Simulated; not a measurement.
# CHAlGa (quartet): PBE, r2SCAN, PBE0, B3LYP, r2SCAN0, wB97M-V over vertical spin and charge gaps, cc-pVTZ, part 2 of 3

Gaussian basis; cc-pVTZ, all electrons in the functionals. The steps go on from the part before.

**16. PBE0, charge 1, quintet**

in.yaml

```yaml
crystal:
  periodic: [false, false, false]
  atoms:
    - {symbol: C, position_ang: [0.000000, 0.353117, 3.308131]}
    - {symbol: Al, position_ang: [0.000000, -0.307507, 1.481286]}
    - {symbol: Ga, position_ang: [0.000000, 0.041063, -1.148206]}
    - {symbol: H, position_ang: [0.000000, 1.183406, 0.353214]}
basis:
  gaussian: {orbitals: cc-pVTZ}
total_charge: 1
magnetization: {spin_polarized: true, initial_magnetization: 4}
hamiltonian: {xc: {name: PBE0}}
output: {forces: true, orbitals: {seedname: orbitals}}
```

Command:

```
$ dft run in.yaml --threads 2 --pin off --events-out ev --progress --plain --max-ram 24576MiB --backend cuda --devices 0, --max-vram 18GiB
```

Log, cut to the lines that bear on the results:

```text
Functional definition: PBE0
  name "PBE0"
  cite "Adamo & Barone, J. Chem. Phys. 110, 6158 (1999) doi:10.1063/1.478522"
  cite "Perdew, Burke & Ernzerhof, Phys. Rev. Lett. 77, 3865 (1996) doi:10.1103/PhysRevLett.77.3865"
  parent pbe
[...]
918 factors; their error is unknown
[...]
mean field -60004.08547188 eV, -2205.1094688615 hartree, gradient 3.4e-5 eV, S^2 6.006612; 2 other end points of the search recorded, 0 dependent functions left out
[...]
Total energy: -60004.08550532 eV, -2205.1094700906 hartree
Atom 0 at     0.000000     0.353117     3.308131 Å, force    -0.000000    -0.581300    -0.742606 eV/Å
Atom 1 at     0.000000    -0.307507     1.481286 Å, force     0.000000     1.614110     1.376024 eV/Å
Atom 2 at     0.000000     0.041063    -1.148206 Å, force    -0.000000    -0.322794    -1.770696 eV/Å
Atom 3 at     0.000000     1.183406     0.353214 Å, force     0.000000    -0.710016     1.137278 eV/Å
Dipole moment:    -0.000000    -0.210298     0.196896 e Å
```

Run time: 7.5 s. Hardware: 1 × H100 (card shared with other runs) with 2 threads of AMD EPYC 7R13, shared host; peak host memory 0.77 GiB.

From the report: ⟨S²⟩ of the determinant 6.007 (pure quintet: 6.00).

From charge 0, quartet: +187.5 kcal/mol.

**17. B3LYP, charge 0, quartet**

in.yaml, as its differences from that of step 16:

```diff
@@ -9,5 +9,3 @@
   gaussian: {orbitals: cc-pVTZ}
-total_charge: 1
-magnetization: {spin_polarized: true, initial_magnetization: 4}
-hamiltonian: {xc: {name: PBE0}}
-output: {forces: true, orbitals: {seedname: orbitals}}
+magnetization: {spin_polarized: true, initial_magnetization: 3}
+hamiltonian: {xc: {name: B3LYP}}
```

The command is unchanged.

Log, cut to the lines that bear on the results:

```text
Functional definition: B3LYP
  name "B3LYP"
  cite "Stephens, Devlin, Chabalowski & Frisch, J. Phys. Chem. 98, 11623 (1994) doi:10.1021/j100096a001"
  cite "Becke, Phys. Rev. A 38, 3098 (1988) doi:10.1103/PhysRevA.38.3098"
  cite "Lee, Yang & Parr, Phys. Rev. B 37, 785 (1988) doi:10.1103/PhysRevB.37.785"
  cite "Vosko, Wilk & Nusair, Can. J. Phys. 58, 1200 (1980) doi:10.1139/p80-159"
[...]
901 factors; their error is unknown
[...]
mean field -60025.58637097 eV, -2205.8996123295 hartree, gradient 3.1e-5 eV, S^2 3.770951; 1 other end points of the search recorded, 0 dependent functions left out
reference -60025.58659153 eV, -2205.8996204347 hartree; 27, 24 occupied and 94, 97 virtual orbitals, 901 factors
Total energy: -60025.58659153 eV, -2205.8996204347 hartree
```

Wall time 2.5 s (1 × H100 (card shared with other runs) with 2 threads of AMD EPYC 7R13, shared host); peak host memory 0.77 GiB.

From the report: ⟨S²⟩ of the determinant 3.771 (pure quartet: 3.75).

**18. B3LYP, charge 0, doublet**

in.yaml, as its differences from that of step 17:

```diff
@@ -9,3 +9,3 @@
   gaussian: {orbitals: cc-pVTZ}
-magnetization: {spin_polarized: true, initial_magnetization: 3}
+magnetization: {spin_polarized: true, initial_magnetization: 1}
 hamiltonian: {xc: {name: B3LYP}}
```

Same command.

Log, cut to the lines that bear on the results:

```text
Functional definition: B3LYP
  name "B3LYP"
  cite "Stephens, Devlin, Chabalowski & Frisch, J. Phys. Chem. 98, 11623 (1994) doi:10.1021/j100096a001"
  cite "Becke, Phys. Rev. A 38, 3098 (1988) doi:10.1103/PhysRevA.38.3098"
  cite "Lee, Yang & Parr, Phys. Rev. B 37, 785 (1988) doi:10.1103/PhysRevB.37.785"
  cite "Vosko, Wilk & Nusair, Can. J. Phys. 58, 1200 (1980) doi:10.1139/p80-159"
[...]
901 factors; their error is unknown
[...]
mean field -60025.27613855 eV, -2205.8882114981 hartree, gradient 6.6e-6 eV, S^2 1.655903; 13 other end points of the search recorded, 0 dependent functions left out
reference -60025.27635597 eV, -2205.8882194882 hartree; 26, 25 occupied and 95, 96 virtual orbitals, 901 factors
Total energy: -60025.27635597 eV, -2205.8882194882 hartree
```

It took 8 s on 1 × H100 (card shared with other runs) with 2 threads of AMD EPYC 7R13, shared host; peak host memory 0.77 GiB.

From the report: ⟨S²⟩ of the determinant 1.656 (pure doublet: 0.75). The determinant is far from a pure spin state, so its energy mixes those of several spin states (harmless only where they are near-degenerate, as at dissociation).

From charge 0, quartet: +7.2 kcal/mol.

**19. B3LYP, charge 0, sextet**

in.yaml, as its differences from that of step 18:

```diff
@@ -9,3 +9,3 @@
   gaussian: {orbitals: cc-pVTZ}
-magnetization: {spin_polarized: true, initial_magnetization: 1}
+magnetization: {spin_polarized: true, initial_magnetization: 5}
 hamiltonian: {xc: {name: B3LYP}}
```

Launched as before.

Log, cut to the lines that bear on the results:

```text
Functional definition: B3LYP
  name "B3LYP"
  cite "Stephens, Devlin, Chabalowski & Frisch, J. Phys. Chem. 98, 11623 (1994) doi:10.1021/j100096a001"
  cite "Becke, Phys. Rev. A 38, 3098 (1988) doi:10.1103/PhysRevA.38.3098"
  cite "Lee, Yang & Parr, Phys. Rev. B 37, 785 (1988) doi:10.1103/PhysRevB.37.785"
  cite "Vosko, Wilk & Nusair, Can. J. Phys. 58, 1200 (1980) doi:10.1139/p80-159"
[...]
901 factors; their error is unknown
[...]
mean field -60023.62324892 eV, -2205.8274689248 hartree, gradient 9.0e-6 eV, S^2 8.756550; 4 other end points of the search recorded, 0 dependent functions left out
reference -60023.62347013 eV, -2205.8274770540 hartree; 28, 23 occupied and 93, 98 virtual orbitals, 901 factors
Total energy: -60023.62347013 eV, -2205.8274770540 hartree
```

Run time: 5.5 s. Hardware: 1 × H100 (card shared with other runs) with 2 threads of AMD EPYC 7R13, shared host; peak host memory 0.76 GiB.

From the report: ⟨S²⟩ of the determinant 8.757 (pure sextet: 8.75).

From charge 0, quartet: +45.3 kcal/mol.

**20. B3LYP, charge 1, triplet**

in.yaml, as its differences from that of step 19:

```diff
@@ -9,3 +9,4 @@
   gaussian: {orbitals: cc-pVTZ}
-magnetization: {spin_polarized: true, initial_magnetization: 5}
+total_charge: 1
+magnetization: {spin_polarized: true, initial_magnetization: 2}
 hamiltonian: {xc: {name: B3LYP}}
```

Launched as before.

Log, cut to the lines that bear on the results:

```text
Functional definition: B3LYP
  name "B3LYP"
  cite "Stephens, Devlin, Chabalowski & Frisch, J. Phys. Chem. 98, 11623 (1994) doi:10.1021/j100096a001"
  cite "Becke, Phys. Rev. A 38, 3098 (1988) doi:10.1103/PhysRevA.38.3098"
  cite "Lee, Yang & Parr, Phys. Rev. B 37, 785 (1988) doi:10.1103/PhysRevB.37.785"
  cite "Vosko, Wilk & Nusair, Can. J. Phys. 58, 1200 (1980) doi:10.1139/p80-159"
[...]
901 factors; their error is unknown
[...]
mean field -60017.90098907 eV, -2205.6171797538 hartree, gradient 2.4e-5 eV, S^2 2.452145; 5 other end points of the search recorded, 0 dependent functions left out
reference -60017.90122770 eV, -2205.6171885233 hartree; 26, 24 occupied and 95, 97 virtual orbitals, 901 factors
Total energy: -60017.90122770 eV, -2205.6171885233 hartree
```

Wall time 4.4 s (1 × H100 (card shared with other runs) with 2 threads of AMD EPYC 7R13, shared host); peak host memory 0.76 GiB.

From the report: ⟨S²⟩ of the determinant 2.452 (pure triplet: 2.00).

From charge 0, quartet: +177.2 kcal/mol.

**21. B3LYP, charge 1, quintet**

in.yaml, as its differences from that of step 20:

```diff
@@ -10,3 +10,3 @@
 total_charge: 1
-magnetization: {spin_polarized: true, initial_magnetization: 2}
+magnetization: {spin_polarized: true, initial_magnetization: 4}
 hamiltonian: {xc: {name: B3LYP}}
```

The command is unchanged.

Log, cut to the lines that bear on the results:

```text
Functional definition: B3LYP
  name "B3LYP"
  cite "Stephens, Devlin, Chabalowski & Frisch, J. Phys. Chem. 98, 11623 (1994) doi:10.1021/j100096a001"
  cite "Becke, Phys. Rev. A 38, 3098 (1988) doi:10.1103/PhysRevA.38.3098"
  cite "Lee, Yang & Parr, Phys. Rev. B 37, 785 (1988) doi:10.1103/PhysRevB.37.785"
  cite "Vosko, Wilk & Nusair, Can. J. Phys. 58, 1200 (1980) doi:10.1139/p80-159"
[...]
901 factors; their error is unknown
[...]
mean field -60017.27946102 eV, -2205.5943390194 hartree, gradient 3.4e-5 eV, S^2 6.006493; 2 other end points of the search recorded, 0 dependent functions left out
reference -60017.27969935 eV, -2205.5943477780 hartree; 27, 23 occupied and 94, 98 virtual orbitals, 901 factors
Total energy: -60017.27969935 eV, -2205.5943477780 hartree
```

Run time: 7 s. Hardware: 1 × H100 (card shared with other runs) with 2 threads of AMD EPYC 7R13, shared host; peak host memory 0.76 GiB.

From the report: ⟨S²⟩ of the determinant 6.006 (pure quintet: 6.00).

From charge 0, quartet: +191.6 kcal/mol.

**22. r2SCAN0, charge 0, quartet**

in.yaml, as its differences from that of step 21:

```diff
@@ -9,4 +9,3 @@
   gaussian: {orbitals: cc-pVTZ}
-total_charge: 1
-magnetization: {spin_polarized: true, initial_magnetization: 4}
-hamiltonian: {xc: {name: B3LYP}}
+magnetization: {spin_polarized: true, initial_magnetization: 3}
+hamiltonian: {xc: {name: r2SCAN0}}
```

Same command.

Log, cut to the lines that bear on the results:

```text
Functional definition: r2SCAN0
  name "r2SCAN0"
  cite "Bursch, Neugebauer, Ehlert & Grimme, J. Chem. Phys. 156, 134105 (2022) doi:10.1063/5.0086040"
  cite "Furness, Kaplan, Ning, Perdew & Sun, J. Phys. Chem. Lett. 11, 8208 (2020) doi:10.1021/acs.jpclett.0c02405"
  cite "Furness, Kaplan, Ning, Perdew & Sun, J. Phys. Chem. Lett. 11, 9248 (2020) doi:10.1021/acs.jpclett.0c03077"
  parent r2scan
[...]
918 factors; their error is unknown
[...]
mean field -60020.96151770 eV, -2205.7296521064 hartree, gradient 2.2e-5 eV, S^2 3.803043; 5 other end points of the search recorded, 0 dependent functions left out
reference -60020.96153023 eV, -2205.7296525671 hartree; 27, 24 occupied and 94, 97 virtual orbitals, 918 factors
Total energy: -60020.96153023 eV, -2205.7296525671 hartree
```

It took 3.2 s on 1 × H100 (card shared with other runs) with 2 threads of AMD EPYC 7R13, shared host; peak host memory 0.82 GiB.

From the report: ⟨S²⟩ of the determinant 3.803 (pure quartet: 3.75).

**23. r2SCAN0, charge 0, sextet**

in.yaml, as its differences from that of step 22:

```diff
@@ -9,3 +9,3 @@
   gaussian: {orbitals: cc-pVTZ}
-magnetization: {spin_polarized: true, initial_magnetization: 3}
+magnetization: {spin_polarized: true, initial_magnetization: 5}
 hamiltonian: {xc: {name: r2SCAN0}}
```

Same command.

Log, cut to the lines that bear on the results:

```text
Functional definition: r2SCAN0
  name "r2SCAN0"
  cite "Bursch, Neugebauer, Ehlert & Grimme, J. Chem. Phys. 156, 134105 (2022) doi:10.1063/5.0086040"
  cite "Furness, Kaplan, Ning, Perdew & Sun, J. Phys. Chem. Lett. 11, 8208 (2020) doi:10.1021/acs.jpclett.0c02405"
  cite "Furness, Kaplan, Ning, Perdew & Sun, J. Phys. Chem. Lett. 11, 9248 (2020) doi:10.1021/acs.jpclett.0c03077"
  parent r2scan
[...]
918 factors; their error is unknown
[...]
mean field -60019.52568067 eV, -2205.6768860688 hartree, gradient 3.4e-5 eV, S^2 8.761802; 3 other end points of the search recorded, 0 dependent functions left out
reference -60019.52569359 eV, -2205.6768865436 hartree; 28, 23 occupied and 93, 98 virtual orbitals, 918 factors
Total energy: -60019.52569359 eV, -2205.6768865436 hartree
```

Wall time 6.5 s (1 × H100 (card shared with other runs) with 2 threads of AMD EPYC 7R13, shared host); peak host memory 0.79 GiB.

From the report: ⟨S²⟩ of the determinant 8.762 (pure sextet: 8.75).

From charge 0, quartet: +33.1 kcal/mol.

**24. wB97M-V, charge 0, quartet**

in.yaml, as its differences from that of step 23:

```diff
@@ -9,3 +9,4 @@
   gaussian: {orbitals: cc-pVTZ}
-magnetization: {spin_polarized: true, initial_magnetization: 5}
-hamiltonian: {xc: {name: r2SCAN0}}
+magnetization: {spin_polarized: true, initial_magnetization: 3}
+hamiltonian: {xc: {name: wB97M-V}}
+output: {orbitals: {seedname: orbitals}}
```

The command is unchanged.

Log, cut to the lines that bear on the results:

```text
Functional definition: wB97M-V
  name "wB97M-V"
  cite "Mardirossian & Head-Gordon, J. Chem. Phys. 144, 214110 (2016) doi:10.1063/1.4952647"
  cite "Becke, J. Chem. Phys. 107, 8554 (1997) doi:10.1063/1.475007"
  cite "Vydrov & Van Voorhis, J. Chem. Phys. 133, 244103 (2010) doi:10.1063/1.3521275"
  # Of w^i u^j: cxij and so on, Table III.
[...]
  gx(w, u) = 1 - cx + cx01*u + cx10*w
[...]
      + integral(e_c_pw_mod_opposite_spin*gos(b97_w_opposite, b97_u_opposite)) + vv10(b, c)
877 factors; their error is unknown
205 factors; integrals over basis functions are off by at most 1.4e-5 eV
[...]
mean field -60019.81832521 eV, -2205.6876405573 hartree, gradient 6.6e-5 eV, S^2 3.775582; 1 other end points of the search recorded, 0 dependent functions left out
reference -60019.81836712 eV, -2205.6876420975 hartree; 27, 24 occupied and 94, 97 virtual orbitals, 877 factors
Total energy: -60019.81836712 eV, -2205.6876420975 hartree
```

Wall time 6.5 s (1 × H100 (card shared with other runs) with 2 threads of AMD EPYC 7R13, shared host); peak host memory 0.85 GiB.

From the report: ⟨S²⟩ of the determinant 3.776 (pure quartet: 3.75).

**25. wB97M-V, charge 0, doublet**

in.yaml, as its differences from that of step 24:

```diff
@@ -9,3 +9,3 @@
   gaussian: {orbitals: cc-pVTZ}
-magnetization: {spin_polarized: true, initial_magnetization: 3}
+magnetization: {spin_polarized: true, initial_magnetization: 1}
 hamiltonian: {xc: {name: wB97M-V}}
```

The command is unchanged.

Log, cut to the lines that bear on the results:

```text
Functional definition: wB97M-V
  name "wB97M-V"
  cite "Mardirossian & Head-Gordon, J. Chem. Phys. 144, 214110 (2016) doi:10.1063/1.4952647"
  cite "Becke, J. Chem. Phys. 107, 8554 (1997) doi:10.1063/1.475007"
  cite "Vydrov & Van Voorhis, J. Chem. Phys. 133, 244103 (2010) doi:10.1063/1.3521275"
  # Of w^i u^j: cxij and so on, Table III.
[...]
  gx(w, u) = 1 - cx + cx01*u + cx10*w
[...]
      + integral(e_c_pw_mod_opposite_spin*gos(b97_w_opposite, b97_u_opposite)) + vv10(b, c)
877 factors; their error is unknown
205 factors; integrals over basis functions are off by at most 1.4e-5 eV
[...]
mean field -60019.21007811 eV, -2205.6652878888 hartree, gradient 5.9e-6 eV, S^2 1.579223; 11 other end points of the search recorded, 0 dependent functions left out
reference -60019.21011982 eV, -2205.6652894215 hartree; 26, 25 occupied and 95, 96 virtual orbitals, 877 factors
Total energy: -60019.21011982 eV, -2205.6652894215 hartree
```

Run time: 14 s. Hardware: 1 × H100 (card shared with other runs) with 2 threads of AMD EPYC 7R13, shared host; peak host memory 0.88 GiB.

From the report: ⟨S²⟩ of the determinant 1.579 (pure doublet: 0.75). The determinant is far from a pure spin state, so its energy mixes those of several spin states (harmless only where they are near-degenerate, as at dissociation).

From charge 0, quartet: +14.0 kcal/mol.

**26. wB97M-V, charge 0, sextet**

in.yaml, as its differences from that of step 25:

```diff
@@ -9,4 +9,4 @@
   gaussian: {orbitals: cc-pVTZ}
-magnetization: {spin_polarized: true, initial_magnetization: 1}
+magnetization: {spin_polarized: true, initial_magnetization: 5}
 hamiltonian: {xc: {name: wB97M-V}}
-output: {orbitals: {seedname: orbitals}}
+output: {forces: true, orbitals: {seedname: orbitals}}
```

The command is unchanged.

Log:

```text
Functional definition: wB97M-V
  name "wB97M-V"
  cite "Mardirossian & Head-Gordon, J. Chem. Phys. 144, 214110 (2016) doi:10.1063/1.4952647"
  cite "Becke, J. Chem. Phys. 107, 8554 (1997) doi:10.1063/1.475007"
  cite "Vydrov & Van Voorhis, J. Chem. Phys. 133, 244103 (2010) doi:10.1063/1.3521275"
  # Of w^i u^j: cxij and so on, Table III.
  parameter omega = 0.3/bohr
  parameter cx = 0.15
  parameter cx01 = 1.007
  parameter cx10 = 0.259
  parameter css00 = 0.443
  parameter css04 = -1.437
  parameter css10 = -4.535
  parameter css20 = -3.390
  parameter css43 = 4.278
  parameter cos00 = 1.000
  parameter cos10 = 1.358
  parameter cos20 = 2.924
  parameter cos21 = -8.812
  parameter cos60 = -1.390
  parameter cos61 = 9.142
  parameter b = 6.0
  parameter c = 0.01
  gx(w, u) = 1 - cx + cx01*u + cx10*w
  gss(w, u) = css00 + css04*u^4 + css10*w + css20*w^2 + css43*w^4*u^3
  gos(w, u) = cos00 + cos10*w + (cos20 + cos21*u)*w^2 + (cos60 + cos61*u)*w^6
  exchange = spin_sum(e_x_unif_sr(omega)*gx(b97_w, b97_u_x)) + cx*exact_x_sr(omega) + exact_x_lr(omega)
  correlation = spin_sum(e_c_pw_mod_same_spin*gss(b97_w, b97_u_same))
      + integral(e_c_pw_mod_opposite_spin*gos(b97_w_opposite, b97_u_opposite)) + vv10(b, c)
877 factors; their error is unknown
205 factors; integrals over basis functions are off by at most 1.4e-5 eV
mean field evaluation 1: about -60014.1801 eV, gradient 2.1e1 eV
mean field evaluation 2: about -60013.4645 eV, gradient 2.3e1 eV
mean field evaluation 4: about -60017.4484 eV, gradient 1.3e0 eV
mean field evaluation 8: about -60017.6566 eV, gradient 2.6e-1 eV
mean field evaluation 16: about -60017.7897 eV, gradient 1.7e-2 eV
mean field evaluation 32: about -60016.9247 eV, gradient 4.5e0 eV
mean field -60017.78976392 eV, -2205.6130923051 hartree, gradient 4.5e-5 eV, S^2 8.755546; 3 other end points of the search recorded, 0 dependent functions left out
the calculation of the forces begins
reference -60017.78980339 eV, -2205.6130937554 hartree; 28, 23 occupied and 93, 98 virtual orbitals, 877 factors
Total energy: -60017.78980339 eV, -2205.6130937554 hartree
Atom 0 at     0.000000     0.353117     3.308131 Å, force    -0.000000    -0.244806     0.194310 eV/Å
Atom 1 at     0.000000    -0.307507     1.481286 Å, force    -0.000000     1.529400    -0.805120 eV/Å
Atom 2 at     0.000000     0.041063    -1.148206 Å, force    -0.000000    -0.369261    -0.452825 eV/Å
Atom 3 at     0.000000     1.183406     0.353214 Å, force     0.000000    -0.915333     1.063635 eV/Å
Dipole moment:    -0.000000    -0.157344    -0.061765 e Å
```

Run time: 12 s. Hardware: 1 × H100 (card shared with other runs) with 2 threads of AMD EPYC 7R13, shared host; peak host memory 0.87 GiB.

From the report: ⟨S²⟩ of the determinant 8.756 (pure sextet: 8.75).

From charge 0, quartet: +46.8 kcal/mol.

**27. wB97M-V, charge 1, triplet**

in.yaml, as its differences from that of step 26:

```diff
@@ -9,4 +9,5 @@
   gaussian: {orbitals: cc-pVTZ}
-magnetization: {spin_polarized: true, initial_magnetization: 5}
+total_charge: 1
+magnetization: {spin_polarized: true, initial_magnetization: 2}
 hamiltonian: {xc: {name: wB97M-V}}
-output: {forces: true, orbitals: {seedname: orbitals}}
+output: {orbitals: {seedname: orbitals}}
```

Launched as before.

Log, cut to the lines that bear on the results:

```text
Functional definition: wB97M-V
  name "wB97M-V"
  cite "Mardirossian & Head-Gordon, J. Chem. Phys. 144, 214110 (2016) doi:10.1063/1.4952647"
  cite "Becke, J. Chem. Phys. 107, 8554 (1997) doi:10.1063/1.475007"
  cite "Vydrov & Van Voorhis, J. Chem. Phys. 133, 244103 (2010) doi:10.1063/1.3521275"
  # Of w^i u^j: cxij and so on, Table III.
[...]
  gx(w, u) = 1 - cx + cx01*u + cx10*w
[...]
      + integral(e_c_pw_mod_opposite_spin*gos(b97_w_opposite, b97_u_opposite)) + vv10(b, c)
877 factors; their error is unknown
205 factors; integrals over basis functions are off by at most 1.4e-5 eV
[...]
mean field -60012.15513085 eV, -2205.4060233591 hartree, gradient 1.2e-5 eV, S^2 2.577668; 5 other end points of the search recorded, 0 dependent functions left out
reference -60012.15517677 eV, -2205.4060250464 hartree; 26, 24 occupied and 95, 97 virtual orbitals, 877 factors
Total energy: -60012.15517677 eV, -2205.4060250464 hartree
```

Run time: 8 s. Hardware: 1 × H100 (card shared with other runs) with 2 threads of AMD EPYC 7R13, shared host; peak host memory 0.85 GiB.

From the report: ⟨S²⟩ of the determinant 2.578 (pure triplet: 2.00). The determinant is far from a pure spin state, so its energy mixes those of several spin states (harmless only where they are near-degenerate, as at dissociation).

From charge 0, quartet: +176.7 kcal/mol.

(Continued in part 3 of 3.)
